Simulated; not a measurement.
**Mn⁺ in [Ar] 3d5 4s1: an all-electron calculation**

Aim: the levels, the sizes of the orbitals and the parts of the energy of the manganese ion Mn+.

Method: non-relativistic Kohn-Sham, PBEsol, spin-polarised, spherical densities, point nucleus; open shells are filled with parallel spins first. Code: a radial shooting solver on a logarithmic mesh, Libxc functionals.

### Step 1. The atom as given

```
element       : manganese (Z = 25)
charge        : +1
electrons     : 24
configuration : [Ar] 3d5 4s1
```

Outer shells as boxes (Hund's rule):

Mn⁺
```
[Ar] core
3d [↑ ][↑ ][↑ ][↑ ][↑ ]
4s [↑ ]
```

### Step 2. The run

Settings of this run:

```text
Z 25
configuration [Ar] 3d5 4s1
relativity non-relativistic
functional pbe_sol,pbe_sol
spin polarised
nucleus point
```

Started as:

```console
> python run_ks.py task.json out
```

This one command runs every case of the session in turn.

What does the calculation give?

The runs gave:

| quantity | value |
| --- | --- |
| total energy | -1149.38296 hartree |
| exchange-correlation share of it | 4.40 % |
| −T/E | 0.9991 |
| highest occupied level | 4s up, -12.486 eV |
| most extended occupied level | 4s up, <r> = 2.76 bohr |
| radius at density 0.001 e/bohr³ | 3.90 bohr |
| maxima of the radial density | 3 |
| ionisation energy, NIST | 15.640 (exp.) eV |

4 principal shells are occupied and 3 maxima appear in the radial density; where shells overlap, one shows as a shoulder or not at all. The ratio −T/E is 0.9991; for a non-relativistic Coulomb system it is 1 up to the kinetic part of correlation. The top level binds by 12.486 eV, 80 % of the NIST ionisation energy of 15.640 eV; the potential of a semilocal functional falls off too fast, so its top eigenvalue is too shallow. Open shells are spherical and high-spin; term and fine-structure splittings are not resolved.

**Sources of the measured values.**

From NIST: ionisation energy of Mn⁺ 15.64 eV.

Timing: the run behind this took 0.19 s on one thread of Intel Xeon Platinum 8259CL. The host was shared with other jobs, which can slow a run.
